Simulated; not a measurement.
# CSO: a trial structure relaxed, part 2 of 3

Aim: relax CSO from this start, structure listed in a database for this formula (R3m, No. 160), and see where it ends.

DFT PBE, scalar-relativistic, plane waves, PAW. The steps go on from the part before.

**4. Relaxing cell and atoms**

Input file input.yaml:

```yaml
crystal:
  lattice:
    - [3.352326491, 1.935466602, 2.0514570311]
    - [-3.352326491, 1.935466602, 2.0514570311]
    - [0.0, -3.870933204, 2.0514570311]
  atoms:
    - { symbol: C, position: [0.79828858, 0.79828858, 0.79828858] }
    - { symbol: S, position: [0.5437510058, 0.5437510058, 0.5437510058] }
    - { symbol: O, position: [0.9881604142, 0.9881604142, 0.9881604142] }
basis:
  ecutwfc: 420
kpoints:
  mp_grid: { grid: [6, 6, 6] }
hamiltonian:
  xc: pbe
scf:
  occupations: { method: gaussian, width: 0.02 }
output:
  forces: true
  stress: true
  eigenvalues: true
relax:
  adjacent_minimum: "off"
  f_tol: 0.01
  max_steps: 80
  cell: { stress_tol: 0.05 }
```

On the command line:

```
$ dft run input.yaml --threads 1 --pin off --max-ram 2560MiB --backend cpu --events-out ev --progress --plain --runs-dir out
```

What it wrote:

```text
Warning: RAYON_NUM_THREADS=1 ignored (pool sized by the plan → 1); use --threads N
Engine: dft, aarch64-unknown-linux-gnu
Pseudopotentials: kind: paw
Pseudopotential: C, paw, valence charge 4, recommended cutoff 420 eV (normal), C.paw
Pseudopotential: S, paw, valence charge 6, recommended cutoff 420 eV (normal), S.paw
Pseudopotential: O, paw, valence charge 6, recommended cutoff 420 eV (normal), O.paw
Functional definition: PBE
  parameter kappa = 0.804
  parameter beta = 0.06672455060314922
  exchange = pbe_x(kappa = kappa, mu = beta*pi^2/3)
  correlation = pbe_c(beta = beta)
Crystal: 3 atoms, lattice volume = 79.863 Å³
Basis set: ecut = 420 eV, 1585 PW (Γ), exchange–correlation on 60×60×60 points (8 copies of the dense FFT grid, shifted against one another)
Bands: 12, of which v1, the nominal top of the filled ones, is band 8 counted from 1 (7 counted from 0)
Symmetry: 6 space group operations
Space group: R3m (ITA 160), of the structure as read, at distance tolerance 4.3e-5 Å
k-points: 32 of 216 (time reversal used)
Non-local potential: C, projectors of the file, l = 0: 2, l = 1: 2, l = 2: 1
Non-local potential: S, projectors of the file, l = 0: 2, l = 1: 2, l = 2: 2
Non-local potential: O, projectors of the file, l = 0: 2, l = 1: 2, l = 2: 1
PAW form: soft (Blöchl's): semilocal exchange-correlation on the pseudo side does not see the compensation charge
PAW one-centre angular grid: C, 110 points (default); XC on 64 Gauss nodes
PAW one-centre angular grid: S, 110 points (default); XC on 64 Gauss nodes
PAW one-centre angular grid: O, 110 points (default); XC on 64 Gauss nodes
Initial density: superposition of atomic densities (neutral atoms: chi_scale 0, normalization atom), corrected by the library's trained network
Initial wavefunctions: pseudopotential atomic-orbital guess
Functional: x = pbe(κ = 0.804, μ = 0.2195149727645171), c = pbe(β = 0.06672455060314922)
SCF iter   1: F=—  HF=-1719.582751 eV  |F-HF|=—  |Δ(HF+E_count)|=         —  Δρ=4.16e-3  dr2=2.54e-2  ethr=1.77e-3  ⟨swp⟩=6.0  Hψ=2762  notcnv=0
preconditioner: auto → none  [insulator: Δε(μ)=5.006 eV  Ē_g=11.301 eV  σ=0.020 eV  W_gap=1.00  n_scr=12 (ndim 8)  ℏωp=15.5 eV  f_vac=0.236  D(μ)=0.00/eV (n_scr^D=0)  ε∞_Penn≈2.9]
SCF iter   2: F=—  HF=-1719.580480 eV  |F-HF|=—  |Δ(HF+E_count)|=   2.27e-3  Δρ=3.67e-3  dr2=1.98e-2  ethr=1.59e-4  ⟨swp⟩=3.5  Hψ=1007  notcnv=0
SCF iter   3: F=—  HF=-1719.576075 eV  |F-HF|=—  |Δ(HF+E_count)|=   4.41e-3  Δρ=8.91e-4  dr2=4.06e-4  ethr=1.23e-4  ⟨swp⟩=3.0  Hψ=709  notcnv=0
SCF iter   4: F=—  HF=-1719.576749 eV  |F-HF|=—  |Δ(HF+E_count)|=   6.73e-4  Δρ=5.88e-4  dr2=2.89e-4  ethr=2.54e-6  ⟨swp⟩=2.0  Hψ=705  notcnv=0
SCF iter   5: F=—  HF=-1719.576822 eV  |F-HF|=—  |Δ(HF+E_count)|=   7.36e-5  Δρ=1.32e-4  dr2=1.48e-5  ethr=1.80e-6  ⟨swp⟩=2.0  Hψ=697  notcnv=0
SCF iter   6: F=—  HF=-1719.576842 eV  |F-HF|=—  |Δ(HF+E_count)|=   1.94e-5  Δρ=4.36e-5  dr2=8.94e-7  ethr=9.24e-8  ⟨swp⟩=2.1  Hψ=607  notcnv=0
SCF iter   7: F=-1719.576843 eV  HF=-1719.576843 eV  |F-HF|=1.19e-8  |Δ(HF+E_count)|=   1.66e-6  Δρ=8.13e-6  dr2=6.44e-8  ethr=6.25e-10  ⟨swp⟩=4.0  Hψ=1707  notcnv=0
SCF 1 converged in 7 iterations: F = -1719.576843 eV  dr2 = 6.44e-8
relax step   1: F+E_penalty+E_count = -1719.57684322 eV  Δ(F+E_penalty+E_count) = +0.000e0 eV  max|allowed force component| = 1.569e-2 eV/Å  Δτ_max = 0.0000 Å  P = +0.156 GPa  Ω = 79.863 Å³  (7 SCF iters, dr2 threshold 1.00e-7 eV, accepted)
Crystal: 3 atoms, lattice volume = 80.814 Å³
Basis set: ecut = 420 eV, 1609 PW (Γ), exchange–correlation on 60×60×60 points (8 copies of the dense FFT grid, shifted against one another)
Initial density: handed on by an earlier stage of this run
Initial wavefunctions: those handed on with the density
iter 1 solved again at ethr=2.91e-6 eV; its pass at ethr=3.10e-3 eV (dr2=4.66e-4 eV) is discarded
SCF iter   1: F=—  HF=-1719.576306 eV  |F-HF|=—  |Δ(HF+E_count)|=         —  Δρ=6.17e-4  dr2=2.88e-4  ethr=2.91e-6  ⟨swp⟩=2.1  Hψ=2798  notcnv=0
preconditioner: auto → none  [insulator: Δε(μ)=4.969 eV  Ē_g=11.293 eV  σ=0.020 eV  W_gap=1.00  n_scr=12 (ndim 8)  ℏωp=15.5 eV  f_vac=0.236  D(μ)=0.00/eV (n_scr^D=0)  ε∞_Penn≈2.9]
SCF iter   2: F=—  HF=-1719.576227 eV  |F-HF|=—  |Δ(HF+E_count)|=   7.81e-5  Δρ=3.34e-4  dr2=7.42e-5  ethr=1.80e-6  ⟨swp⟩=2.0  Hψ=580  notcnv=0
SCF iter   3: F=—  HF=-1719.576229 eV  |F-HF|=—  |Δ(HF+E_count)|=   1.89e-6  Δρ=2.31e-4  dr2=2.93e-5  ethr=4.64e-7  ⟨swp⟩=2.0  Hψ=587  notcnv=0
SCF iter   4: F=—  HF=-1719.576223 eV  |F-HF|=—  |Δ(HF+E_count)|=   6.68e-6  Δρ=6.18e-5  dr2=1.95e-6  ethr=1.83e-7  ⟨swp⟩=2.5  Hψ=567  notcnv=0
SCF iter   5: F=—  HF=-1719.576223 eV  |F-HF|=—  |Δ(HF+E_count)|=   2.82e-7  Δρ=3.62e-5  dr2=1.15e-6  ethr=1.22e-8  ⟨swp⟩=2.8  Hψ=683  notcnv=0
SCF iter   6: F=-1719.576223 eV  HF=-1719.576223 eV  |F-HF|=4.72e-9  |Δ(HF+E_count)|=   1.81e-7  Δρ=6.62e-6  dr2=2.23e-8  ethr=4.42e-10  ⟨swp⟩=3.1  Hψ=1601  notcnv=0
SCF 2 converged in 6 iterations: F = -1719.576223 eV  dr2 = 2.23e-8
relax step   2: F+E_penalty+E_count = -1719.57622272 eV  Δ(F+E_penalty+E_count) = +6.205e-4 eV  max|allowed force component| = 4.333e-3 eV/Å  Δτ_max = 0.0040 Å  P = +0.098 GPa  Ω = 80.814 Å³  energy of the carried Pulay correction = -1.366e-3 eV  (6 SCF iters, dr2 threshold 7.08e-8 eV, accepted)
Crystal: 3 atoms, lattice volume = 82.488 Å³
Basis set: ecut = 420 eV, 1657 PW (Γ), exchange–correlation on 60×60×60 points (8 copies of the dense FFT grid, shifted against one another)
iter 1 solved again at ethr=5.73e-6 eV; its pass at ethr=3.10e-3 eV (dr2=9.17e-4 eV) is discarded
SCF iter   1: F=—  HF=-1719.574638 eV  |F-HF|=—  |Δ(HF+E_count)|=         —  Δρ=1.01e-3  dr2=9.05e-4  ethr=5.73e-6  ⟨swp⟩=2.0  Hψ=3047  notcnv=0
preconditioner: auto → none  [insulator: Δε(μ)=4.987 eV  Ē_g=11.274 eV  σ=0.020 eV  W_gap=1.00  n_scr=12 (ndim 8)  ℏωp=15.3 eV  f_vac=0.250  D(μ)=0.00/eV (n_scr^D=0)  ε∞_Penn≈2.8]
SCF iter   2: F=—  HF=-1719.574411 eV  |F-HF|=—  |Δ(HF+E_count)|=   2.27e-4  Δρ=5.28e-4  dr2=2.28e-4  ethr=5.66e-6  ⟨swp⟩=2.4  Hψ=679  notcnv=0
SCF iter   3: F=—  HF=-1719.574382 eV  |F-HF|=—  |Δ(HF+E_count)|=   2.85e-5  Δρ=3.17e-4  dr2=5.81e-5  ethr=1.43e-6  ⟨swp⟩=2.4  Hψ=642  notcnv=0
SCF iter   4: F=—  HF=-1719.574369 eV  |F-HF|=—  |Δ(HF+E_count)|=   1.32e-5  Δρ=1.14e-4  dr2=7.54e-6  ethr=3.63e-7  ⟨swp⟩=2.0  Hψ=574  notcnv=0
SCF iter   5: F=—  HF=-1719.574369 eV  |F-HF|=—  |Δ(HF+E_count)|=   7.47e-8  Δρ=6.68e-5  dr2=3.47e-6  ethr=4.71e-8  ⟨swp⟩=2.3  Hψ=650  notcnv=0
SCF iter   6: F=-1719.574369 eV  HF=-1719.574369 eV  |F-HF|=2.34e-8  |Δ(HF+E_count)|=   5.58e-7  Δρ=9.16e-6  dr2=2.92e-8  ethr=1.90e-10  ⟨swp⟩=4.0  Hψ=1837  notcnv=0
SCF 3 converged in 6 iterations: F = -1719.574369 eV  dr2 = 2.92e-8
relax step   3: F+E_penalty+E_count = -1719.57436866 eV  Δ(F+E_penalty+E_count) = +1.854e-3 eV  max|allowed force component| = 6.585e-3 eV/Å  Δτ_max = 0.0057 Å  P = +0.001 GPa  Ω = 82.488 Å³  energy of the carried Pulay correction = -3.732e-3 eV  (6 SCF iters, dr2 threshold 3.04e-8 eV, accepted)
[... from here on, the SCF cycles and remarks between the steps are left out ...]
relax step   4: F+E_penalty+E_count = -1719.57892984 eV  Δ(F+E_penalty+E_count) = -4.561e-3 eV  max|allowed force component| = 6.828e-3 eV/Å  Δτ_max = 0.0000 Å  P = +0.088 GPa  Ω = 82.488 Å³  stress off target by 1.24e-1 GPa  SCF on the basis re-selected at this cell (its energy is not comparable with the rows above)  (7 SCF iters)
relax step   5: F+E_penalty+E_count = -1719.57718345 eV  Δ(F+E_penalty+E_count) = +1.746e-3 eV  max|allowed force component| = 6.101e-3 eV/Å  Δτ_max = 0.0027 Å  P = +0.032 GPa  Ω = 84.122 Å³  energy of the carried Pulay correction = -2.544e-3 eV  (6 SCF iters, dr2 threshold 3.82e-8 eV, accepted)
relax step   6: F+E_penalty+E_count = -1719.57554502 eV  Δ(F+E_penalty+E_count) = +1.638e-3 eV  max|allowed force component| = 2.471e-3 eV/Å  Δτ_max = 0.0000 Å  P = -0.008 GPa  Ω = 85.188 Å³  energy of the carried Pulay correction = -4.365e-3 eV  (7 SCF iters, dr2 threshold 6.97e-9 eV, accepted)
relax step   7: F+E_penalty+E_count = -1719.57559032 eV  Δ(F+E_penalty+E_count) = -4.530e-5 eV  max|allowed force component| = 5.107e-4 eV/Å  Δτ_max = 0.0015 Å  P = -0.009 GPa  Ω = 85.153 Å³  energy of the carried Pulay correction = -4.339e-3 eV  (7 SCF iters, accepted)
relax step   8: F+E_penalty+E_count = -1719.57591265 eV  Δ(F+E_penalty+E_count) = -3.223e-4 eV  max|allowed force component| = 3.046e-3 eV/Å  Δτ_max = 0.0046 Å  P = -0.001 GPa  Ω = 84.921 Å³  energy of the carried Pulay correction = -4.040e-3 eV  (8 SCF iters, accepted)
relax step   9: F+E_penalty+E_count = -1719.58051735 eV  Δ(F+E_penalty+E_count) = -4.605e-3 eV  max|allowed force component| = 2.522e-3 eV/Å  Δτ_max = 0.0000 Å  P = +0.041 GPa  Ω = 84.921 Å³  stress off target by 6.64e-2 GPa  SCF on the basis re-selected at this cell (its energy is not comparable with the rows above)  (7 SCF iters)
relax step  10: F+E_penalty+E_count = -1719.57900697 eV  Δ(F+E_penalty+E_count) = +1.510e-3 eV  max|allowed force component| = 4.004e-3 eV/Å  Δτ_max = 0.0025 Å  P = +0.021 GPa  Ω = 86.094 Å³  energy of the carried Pulay correction = -1.882e-3 eV  (7 SCF iters, dr2 threshold 1.10e-8 eV, accepted)
relax step  11: F+E_penalty+E_count = -1719.57759042 eV  Δ(F+E_penalty+E_count) = +1.417e-3 eV  max|allowed force component| = 8.022e-4 eV/Å  Δτ_max = 0.0021 Å  P = -0.000 GPa  Ω = 86.994 Å³  energy of the carried Pulay correction = -3.363e-3 eV  (8 SCF iters, accepted)
Basis set: ecut = 420 eV, 1723 PW (Γ), exchange–correlation on 64×64×64 points (8 copies of the dense FFT grid, shifted against one another)
iter 1 solved again at ethr=1.21e-6 eV; its pass at ethr=3.10e-3 eV (dr2=1.94e-4 eV) is discarded
SCF iter   1: F=—  HF=-1719.580782 eV  |F-HF|=—  |Δ(HF+E_count)|=         —  Δρ=1.52e-4  dr2=2.70e-6  ethr=1.21e-6  ⟨swp⟩=3.4  Hψ=3881  notcnv=0
preconditioner: auto → none  [insulator: Δε(μ)=5.023 eV  Ē_g=11.238 eV  σ=0.020 eV  W_gap=1.00  n_scr=12 (ndim 8)  ℏωp=14.9 eV  f_vac=0.279  D(μ)=0.00/eV (n_scr^D=0)  ε∞_Penn≈2.8]
SCF iter   2: F=—  HF=-1719.581075 eV  |F-HF|=—  |Δ(HF+E_count)|=   2.93e-4  Δρ=7.64e-5  dr2=1.66e-6  ethr=1.69e-8  ⟨swp⟩=2.0  Hψ=643  notcnv=0
SCF iter   3: F=—  HF=-1719.581159 eV  |F-HF|=—  |Δ(HF+E_count)|=   8.39e-5  Δρ=5.07e-5  dr2=1.35e-6  ethr=1.04e-8  ⟨swp⟩=2.0  Hψ=577  notcnv=0
SCF iter   4: F=—  HF=-1719.581188 eV  |F-HF|=—  |Δ(HF+E_count)|=   2.90e-5  Δρ=8.02e-6  dr2=1.33e-8  ethr=8.45e-9  ⟨swp⟩=2.2  Hψ=575  notcnv=0
SCF iter   5: F=—  HF=-1719.581189 eV  |F-HF|=—  |Δ(HF+E_count)|=   1.11e-6  Δρ=2.20e-6  dr2=3.90e-9  ethr=8.33e-11  ⟨swp⟩=2.0  Hψ=640  notcnv=0
SCF iter   6: F=—  HF=-1719.581189 eV  |F-HF|=—  |Δ(HF+E_count)|=   2.21e-8  Δρ=8.28e-7  dr2=2.53e-10  ethr=2.44e-11  ⟨swp⟩=2.8  Hψ=656  notcnv=0
SCF iter   7: F=-1719.581189 eV  HF=-1719.581189 eV  |F-HF|=1.06e-10  |Δ(HF+E_count)|=   3.47e-9  Δρ=1.63e-7  dr2=8.32e-12  ethr=1.00e-12  ⟨swp⟩=5.0  Hψ=2060  notcnv=0
SCF 12 converged in 7 iterations: F = -1719.581189 eV  dr2 = 8.32e-12
relax step  12: F+E_penalty+E_count = -1719.58118910 eV  Δ(F+E_penalty+E_count) = -3.599e-3 eV  max|allowed force component| = 1.083e-3 eV/Å  Δτ_max = 0.0000 Å  P = +0.012 GPa  Ω = 86.994 Å³  stress off target by 2.88e-2 GPa  SCF on the basis re-selected at this cell (its energy is not comparable with the rows above)  (7 SCF iters)
basis re-selected at this cell: Δ(F+E_penalty+E_count) = -3.599e-3 eV, ΔP = +0.012 GPa vs the last step (what re-selecting the basis moved, of the pressure what is left beyond the Pulay correction that the steps carried, after the strain that the cell walked since its last selection, with what the two solves' SCF thresholds leave and, on support functions, any second-order correction that the steps lacked; it is no measure of the basis error at this ecutwfc). The dense FFT grid was sized anew with the basis: this SCF ran on 32×32×32 points, the steps before it on 30×30×30, so part of this shift can come from that change (see relax.cell in the input reference). This SCF's stress stands 2.88e-2 GPa from its target on what of the cell is left free (relax.cell.stress_tol is 5.00e-2 GPa) and its largest allowed force component is 1.08e-3 eV/Å (relax.f_tol is 1.00e-2 eV/Å): within both
SCF converged after 7 iterations
Free energy (F): -1719.581189 eV
Harris-Foulkes:  -1719.581189 eV  (|F-HF|=1.06e-10)
Internal energy: -1719.581189 eV  (E = F + TS)
E sigma→0 (E₀):  -1719.581189 eV
Fermi energy:    0.026185 eV
--- Per-component energies (eV) ---
  E_band       = -147.609632
  E_kinetic    = 364.813674
  E_local      = -1115.292575  (includes V_loc(G=0)·N_el)
  E_nonlocal   = 105.518595
  E_hartree    = 389.845502
  E_xc         = -214.566699
  E_vxc        = -234.913509  (∫ρ·V_xc dr)
  E_paw        = -857.679040  (= ΣΔE_a)
  E_vpaw       = -47.429222  (= ΣTr[D̂ρ^β])
  E_aug_tail   = 0.002439  (compensation charges beyond the density's cutoff)
  E_ewald      = -392.223085
  E_smearing   = -0.000000  (= −TS)
  E_closure    = -0.000000  (closes the sum)
  Σ components = -1719.581189   (vs F -1719.581189, Δ=0.00e0)
--- Forces (eV/Å), atoms counted from 1 ---
  atom   1  C     -0.00000000     0.00000000     0.00009599
  atom   2  S      0.00000000    -0.00000000     0.00098664
  atom   3  O     -0.00000000    -0.00000000    -0.00108288
  max |Σ_I F_I| component: 2.45e-7 eV/Å
--- Stress (GPa, compression-positive) ---
        0.028768      -0.000000       0.000000
       -0.000000       0.028768      -0.000000
        0.000000      -0.000000      -0.021363
  P = ⅓ Tr σ = 0.0121 GPa (0.121 kbar)
--- Band table (eV; the first three rows and the last of 32) ---
  k-point 0: bands = ["-23.6684", "-15.7343", "-8.8626", "-6.6871", "-6.6871", "-6.5747", "-2.5624", "-2.5624", "2.5948", "2.5948", "3.0529", "5.8661"]
  k-point 1: bands = ["-23.6673", "-15.7337", "-8.7982", "-6.7563", "-6.6891", "-6.6434", "-2.6238", "-2.5433", "2.6286", "2.6542", "3.4610", "5.8618"]
  k-point 2: bands = ["-23.6651", "-15.7324", "-8.6493", "-6.9616", "-6.7301", "-6.6931", "-2.7401", "-2.5048", "2.6963", "2.8767", "4.3821", "5.8486"]
  k-point 31: bands = ["-23.6579", "-15.6908", "-8.6085", "-6.9416", "-6.8993", "-6.8993", "-2.8384", "-2.8384", "3.1547", "3.1547", "5.1431", "6.8438"]
--- Relaxed structure (9 steps of the walk, 9 accepted, 3 SCFs on fresh bases) ---
  F+E_penalty+E_count = -1719.58118910 eV   max|allowed force component| = 1.083e-3 eV/Å   (the final SCF, on the basis selected at the relaxed cell)
  cell:  # Å, volume = 86.9944 Å³
    - [3.4915531877976913, 2.0158491728648933, 2.0599818036390865]
    - [-3.4915531877976913, 2.0158491728648933, 2.0599818036390865]
    - [-2.4809990145431988e-18, -4.031698345729786, 2.059981803639086]
  atoms:
    - { symbol: C, position: [0.7981964758755378, 0.7981964758755378, 0.798196475875538] }
    - { symbol: S, position: [0.5446776193243291, 0.5446776193243291, 0.5446776193243292] }
    - { symbol: O, position: [0.9873259048001332, 0.9873259048001332, 0.9873259048001334] }
```

Wall time 51 s (1 thread of Arm Neoverse V1, shared host); peak memory 0.36 GiB.

Relaxation path:

```
step  energy from step 1 (eV/cell)  largest force component (eV/Å)  pressure (GPa)  volume (Å³)
   1                        0.0000                          0.0157            0.16        79.86
   2                        0.0006                          0.0043            0.10        80.81
   3                        0.0025                          0.0066            0.00        82.49
   4                       -0.0021                          0.0068            0.09        82.49
   5                       -0.0003                          0.0061            0.03        84.12
   6                        0.0013                          0.0025           -0.01        85.19
   7                        0.0013                          0.0005           -0.01        85.15
   8                        0.0009                          0.0030            0.00        84.92
   9                       -0.0037                          0.0025            0.04        84.92
  10                       -0.0022                          0.0040            0.02        86.09
  11                       -0.0007                          0.0008            0.00        86.99
  12                       -0.0043                          0.0011            0.01        86.99
```

Step 1 is the start. Steps 4, 9, 12 each repeat the geometry before them on a plane-wave basis chosen anew, so the energy can jump there without any move. The walk judges its steps with a correction for the finite basis (Pulay term) that this column leaves out, so accepted steps can climb here and lower ones be refused.

Lengths and angles in the start's conventional setting:

|  | before | after | change |
| --- | --- | --- | --- |
| a (Å) | 6.705 | 6.983 | +4.2 % |
| b (Å) | 6.705 | 6.983 | +4.2 % |
| c (Å) | 6.154 | 6.180 | +0.4 % |
| volume (Å³/atom) | 26.62 | 29.00 | +8.9 % |
| shortest distance (Å) | 1.169 | 1.169 | 0.0 % |
| space group (0.01 Å) | R3m | R3m | same |

The end holds layers, chains or molecules that no bond joins, and this functional has no dispersion term, so the space between them comes out too large.

The run keeps the 6 symmetry operations of the start, so it could not have lowered the symmetry.

(Continued in part 3 of 3.)
